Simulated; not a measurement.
# C₃H₈Cl₂FHfN: single points with varied inputs, part 2 of 2

Gaussian basis; the settings change from run to run.

### 6 r2SCAN50/ANO-RCC-VTZP

This run has unrestricted orbitals, atoms shaken by 0.15 Å, D3(BJ) dispersion.

Input file in.yaml:

```yaml
crystal:
  periodic: [false, false, false]
  atoms:
    - {symbol: C, position_ang: [-1.272286, -1.586942, 0.890349]}
    - {symbol: C, position_ang: [0.553356, -1.026013, 0.108422]}
    - {symbol: C, position_ang: [0.759172, 0.152906, 1.472231]}
    - {symbol: N, position_ang: [0.133915, -0.025940, -0.906932]}
    - {symbol: Hf, position_ang: [0.452777, 1.662747, -1.171932]}
    - {symbol: F, position_ang: [-0.613949, 3.069540, 0.247249]}
    - {symbol: Cl, position_ang: [2.373274, 2.565152, -1.341475]}
    - {symbol: Cl, position_ang: [-1.105085, 2.129220, -3.430001]}
    - {symbol: H, position_ang: [-0.679148, -2.173456, 1.570102]}
    - {symbol: H, position_ang: [-1.606336, -0.704103, 0.876734]}
    - {symbol: H, position_ang: [-1.128658, -2.386287, -0.126623]}
    - {symbol: H, position_ang: [0.912981, -1.662507, -0.207818]}
    - {symbol: H, position_ang: [1.523097, 0.347711, 0.802653]}
    - {symbol: H, position_ang: [0.992881, -0.705858, 1.850897]}
    - {symbol: H, position_ang: [0.173490, 0.476698, 1.634642]}
    - {symbol: H, position_ang: [-0.678811, -0.869239, -1.777358]}
basis:
  gaussian: {orbitals: ANO-RCC-VTZP}
magnetization: {spin_polarized: true, initial_magnetization: 0}
hamiltonian: {xc: {name: r2SCAN50}, dispersion: d3bj}
```

The run is started by

```console
$ dft run in.yaml --threads 2 --pin off --events-out ev --progress --plain --max-ram 20480MiB --backend cuda --devices 0, --max-vram 18GiB
```

Standard output, cut to the lines that bear on the results:

```text
Warning: the engine holds no damping parameters fitted to this dispersion correction and functional, so the run takes those fitted to r2scan50 beside the three-body term, which d3bj leaves out (hamiltonian.dispersion, under Limitations)
Functional definition: r2SCAN50
  name "r2SCAN50"
  cite "Bursch, Neugebauer, Ehlert & Grimme, J. Chem. Phys. 156, 134105 (2022) doi:10.1063/5.0086040"
  cite "Furness, Kaplan, Ning, Perdew & Sun, J. Phys. Chem. Lett. 11, 8208 (2020) doi:10.1021/acs.jpclett.0c02405"
  cite "Furness, Kaplan, Ning, Perdew & Sun, J. Phys. Chem. Lett. 11, 9248 (2020) doi:10.1021/acs.jpclett.0c03077"
  parent r2scan
[...]
3931 factors; their error is unknown
[...]
mean field -442898.96402865 eV, -16276.2367203529 hartree, gradient 1.8e-5 eV, S^2 0.069806; 3 other end points of the search recorded, 0 dependent functions left out
reference -442898.96405387 eV, -16276.2367212795 hartree; 74, 74 occupied and 360, 360 virtual orbitals, 3931 factors
Total energy: -442899.16583321 eV, -16276.2441365333 hartree
Relativity: scalar
```

It took 31 s on 1 × H100 (card shared with other runs) with 2 threads of AMD EPYC 7R13, shared host; peak host memory 1.9 GiB.

⟨S²⟩ 0.070.

### 7 SVWN5/def2-mTZVP

Input file in.yaml:

```yaml
crystal:
  periodic: [false, false, false]
  atoms:
    - {symbol: C, position_ang: [-1.002388, -1.648639, 0.591515]}
    - {symbol: C, position_ang: [0.226474, -0.872855, 0.145302]}
    - {symbol: C, position_ang: [0.775139, -0.009387, 1.267574]}
    - {symbol: N, position_ang: [-0.068503, -0.038969, -1.014578]}
    - {symbol: Hf, position_ang: [0.071975, 1.934629, -1.299371]}
    - {symbol: F, position_ang: [-0.681026, 2.839597, 0.193829]}
    - {symbol: Cl, position_ang: [2.346201, 2.527823, -1.456518]}
    - {symbol: Cl, position_ang: [-1.078009, 2.374786, -3.296662]}
    - {symbol: H, position_ang: [-0.762545, -2.307875, 1.429557]}
    - {symbol: H, position_ang: [-1.791924, -0.961269, 0.906261]}
    - {symbol: H, position_ang: [-1.393934, -2.266943, -0.220256]}
    - {symbol: H, position_ang: [1.006684, -1.593229, -0.137954]}
    - {symbol: H, position_ang: [1.676584, 0.526721, 0.952963]}
    - {symbol: H, position_ang: [1.046812, -0.622271, 2.128443]}
    - {symbol: H, position_ang: [0.028676, 0.717458, 1.603419]}
    - {symbol: H, position_ang: [-0.400227, -0.599567, -1.793532]}
basis:
  gaussian: {orbitals: def2-mTZVP}
hamiltonian: {xc: {name: SVWN5}}
```

The run is started by

```console
$ dft run in.yaml --threads 2 --pin off --events-out ev --progress --plain --max-ram 20480MiB --backend cpu
```

Standard output:

```text
Functional definition: SVWN5
  name "SVWN5"
  cite "Dirac, Proc. Camb. Phil. Soc. 26, 376 (1930) doi:10.1017/S0305004100016108"
  cite "Slater, Phys. Rev. 81, 385 (1951) doi:10.1103/PhysRev.81.385"
  cite "Vosko, Wilk & Nusair, Can. J. Phys. 58, 1200 (1980) doi:10.1139/p80-159"
  exchange = slater_x
  correlation = vwn5_c
1971 factors; their error is unknown
mean field evaluation 1: about -33643.6226 eV, gradient 1.1e2 eV
mean field evaluation 2: about -33360.4584 eV, gradient 3.3e2 eV
mean field evaluation 4: about -33665.5963 eV, gradient 3.2e1 eV
mean field evaluation 8: about -33668.1055 eV, gradient 7.9e-1 eV
mean field evaluation 16: about -33668.0271 eV, gradient 3.6e-3 eV
mean field -33668.02706843 eV, -1237.2771737565 hartree, gradient 7.2e-5 eV, S^2 0.000000; 0 other end points of the search recorded, 0 dependent functions left out
reference -33668.02712103 eV, -1237.2771756894 hartree; 44, 44 occupied and 155, 155 virtual orbitals, 1971 factors
Total energy: -33668.02712103 eV, -1237.2771756894 hartree
```

Run time: 2.5 s. Hardware: 2 threads of AMD EPYC 7R13, shared host.

### 8 PBEsol/def2-TZVPD

Set apart from the defaults: density fitting with def2-universal-jkfit, high accuracy.

in.yaml, as its differences from that of step 7:

```diff
@@ -20,3 +20,5 @@
 basis:
-  gaussian: {orbitals: def2-mTZVP}
-hamiltonian: {xc: {name: SVWN5}}
+  gaussian: {orbitals: def2-TZVPD, fitting: {mean_field: def2-universal-jkfit}}
+hamiltonian: {xc: {name: PBEsol}}
+accuracy: high
+output: {forces: true}
```

The run is started by

```console
$ dft run in.yaml --threads 2 --pin off --events-out ev --progress --plain --max-ram 20480MiB --backend cuda --devices 0, --max-vram 18GiB
```

Standard output, cut to the lines that bear on the results:

```text
Functional definition: PBEsol
  name "PBEsol"
  cite "Perdew et al., Phys. Rev. Lett. 100, 136406 (2008) doi:10.1103/PhysRevLett.100.136406"
  cite "Perdew, Burke & Ernzerhof, Phys. Rev. Lett. 77, 3865 (1996) doi:10.1103/PhysRevLett.77.3865"
  parent pbesol
[...]
1006 factors; integrals over basis functions are off by at most 1.6e0 eV
[...]
mean field -33726.57888703 eV, -1239.4289134020 hartree, gradient 3.6e-8 eV, S^2 0.000000; 0 other end points of the search recorded, 0 dependent functions left out
[...]
reference -33726.57889416 eV, -1239.4289136641 hartree; 44, 44 occupied and 351, 351 virtual orbitals, 1006 factors
Total energy: -33726.57889416 eV, -1239.4289136641 hartree
Atom 0 at    -1.002388    -1.648639     0.591515 Å, force     0.217449     0.118723    -0.084335 eV/Å
Atom 1 at     0.226474    -0.872855     0.145302 Å, force    -0.194194     0.174319     0.117558 eV/Å
[...]
Atom 6 at     2.346201     2.527823    -1.456518 Å, force    -0.026507    -0.017953     0.006810 eV/Å
Atom 7 at    -1.078009     2.374786    -3.296662 Å, force     0.024655    -0.013183     0.040377 eV/Å
Atom 8 at    -0.762545    -2.307875     1.429557 Å, force     0.074416    -0.201142     0.256429 eV/Å
Atom 9 at    -1.791924    -0.961269     0.906261 Å, force    -0.237023     0.218704     0.096005 eV/Å
Atom 10 at    -1.393934    -2.266943    -0.220256 Å, force    -0.123065    -0.191034    -0.245507 eV/Å
Atom 11 at     1.006684    -1.593229    -0.137954 Å, force     0.253343    -0.236653    -0.097257 eV/Å
Atom 12 at     1.676584     0.526721     0.952963 Å, force     0.280572     0.174716    -0.110077 eV/Å
Atom 13 at     1.046812    -0.622271     2.128443 Å, force     0.083015    -0.191333     0.271913 eV/Å
Atom 14 at     0.028676     0.717458     1.603419 Å, force    -0.248863     0.229590     0.092964 eV/Å
Atom 15 at    -0.400227    -0.599567    -1.793532 Å, force    -0.176592    -0.267660    -0.410652 eV/Å
Dipole moment:    -0.102187    -0.655611     0.208710 e Å
```

Run time: 4.9 s. Hardware: 1 × H100 (card shared with other runs) with 2 threads of AMD EPYC 7R13, shared host; peak host memory 0.91 GiB.

Largest force 0.521 eV/Å, dipole 3.34 D.

### 9 revPBE0/def2-TZVP

Options: charge +1, multiplicity 2, a grid of angular degree 23, D3(BJ) with three-body dispersion.

in.yaml, as its differences from that of step 8:

```diff
@@ -20,5 +20,6 @@
 basis:
-  gaussian: {orbitals: def2-TZVPD, fitting: {mean_field: def2-universal-jkfit}}
-hamiltonian: {xc: {name: PBEsol}}
-accuracy: high
+  gaussian: {orbitals: def2-TZVP, final_grid: {core_spheres: 8, valence_spheres: 7, degree: 23}}
+total_charge: 1
+magnetization: {spin_polarized: true, initial_magnetization: 1}
+hamiltonian: {xc: {name: revPBE0}, dispersion: d3bjatm}
 output: {forces: true}
```

Launched as before.

Standard output, cut to the lines that bear on the results:

```text
Functional definition: revPBE0
  name "revPBE0"
  cite "Zhang & Yang, Phys. Rev. Lett. 80, 890 (1998) doi:10.1103/PhysRevLett.80.890"
  cite "Adamo & Barone, J. Chem. Phys. 110, 6158 (1999) doi:10.1063/1.478522"
  cite "Perdew, Burke & Ernzerhof, Phys. Rev. Lett. 77, 3865 (1996) doi:10.1103/PhysRevLett.77.3865"
[...]
2132 factors; their error is unknown
[...]
mean field -33796.19639197 eV, -1241.9873095201 hartree, gradient 4.4e-5 eV, S^2 0.756644; 0 other end points of the search recorded, 0 dependent functions left out
[...]
reference -33796.19645072 eV, -1241.9873116791 hartree; 44, 43 occupied and 273, 274 virtual orbitals, 2132 factors
Total energy: -33797.12080241 eV, -1242.0212809773 hartree
Atom 0 at    -1.002388    -1.648639     0.591515 Å, force    -0.925734    -0.470261    -0.366970 eV/Å
[...]
Atom 6 at     2.346201     2.527823    -1.456518 Å, force    -0.775711    -0.438673     0.031168 eV/Å
Atom 7 at    -1.078009     2.374786    -3.296662 Å, force     0.350110    -0.288499     0.692518 eV/Å
Atom 8 at    -0.762545    -2.307875     1.429557 Å, force     0.225079     0.148119    -0.096975 eV/Å
Atom 9 at    -1.791924    -0.961269     0.906261 Å, force     0.097426     0.010466     0.011540 eV/Å
Atom 10 at    -1.393934    -2.266943    -0.220256 Å, force    -0.034040    -0.060896     0.059854 eV/Å
Atom 11 at     1.006684    -1.593229    -0.137954 Å, force    -0.030290    -0.181319    -0.463804 eV/Å
Atom 12 at     1.676584     0.526721     0.952963 Å, force     0.034169    -0.018954     0.052478 eV/Å
Atom 13 at     1.046812    -0.622271     2.128443 Å, force    -0.022233     0.001371    -0.081034 eV/Å
Atom 14 at     0.028676     0.717458     1.603419 Å, force     0.012159    -0.056450     0.055552 eV/Å
Atom 15 at    -0.400227    -0.599567    -1.793532 Å, force    -0.160384    -0.388549    -0.307177 eV/Å
Dipole moment:    -0.106759    -1.719727     0.515720 e Å
```

Run time: 5 s. Hardware: 1 × H100 (card shared with other runs) with 2 threads of AMD EPYC 7R13, shared host; peak host memory 1 GiB.

Largest force 5.032 eV/Å, ⟨S²⟩ 0.757.

### 10 The runs in one table

```csv
level,charge,multiplicity,geometry,functions,energy (eV),time
PBEsol/def2-mTZVPP,0,1,relaxed,235,-33725.776,32 s
r2SCAN/def2-mTZVPP,0,1,shaken,235,-33801.363,39 s
CAM-B3LYP/def2-mTZVPP,0,1,relaxed,235,-33808.601,14 s
r2SCAN/def2-TZVPP,0,1,relaxed,407,-33808.044,8.6 s
r2SCAN50/ANO-RCC-VTZP,0,1,shaken,434,-442899.166,31 s
SVWN5/def2-mTZVP,0,1,relaxed,199,-33668.027,2.5 s
PBEsol/def2-TZVPD,0,1,relaxed,395,-33726.579,4.9 s
revPBE0/def2-TZVP,1,2,relaxed,317,-33797.121,5 s
```

### 11 What came out

The summary covers parts 1 to 2.

| quantity | value |
| --- | --- |
| runs | 8 |
| quickest | SVWN5/def2-mTZVP, 2.5 s |
| slowest | r2SCAN/def2-mTZVPP, 39 s |
| spread of total energies, same state and geometry | 140.6 eV |
| dipole, same state and geometry | 3.34 to 3.48 D |

In words: Run time spans a factor of 16, from SVWN5/def2-mTZVP to r2SCAN/def2-mTZVPP. The jobs differ in tasks and options as well as level. At the PBE0-D4/def2-TZVP geometry and in the same state, runs without warnings or point charges leave forces up to 0.53 eV/Å (PBEsol/def2-mTZVPP). At that geometry and state the dipole changes by 4 % between the lowest and highest value.
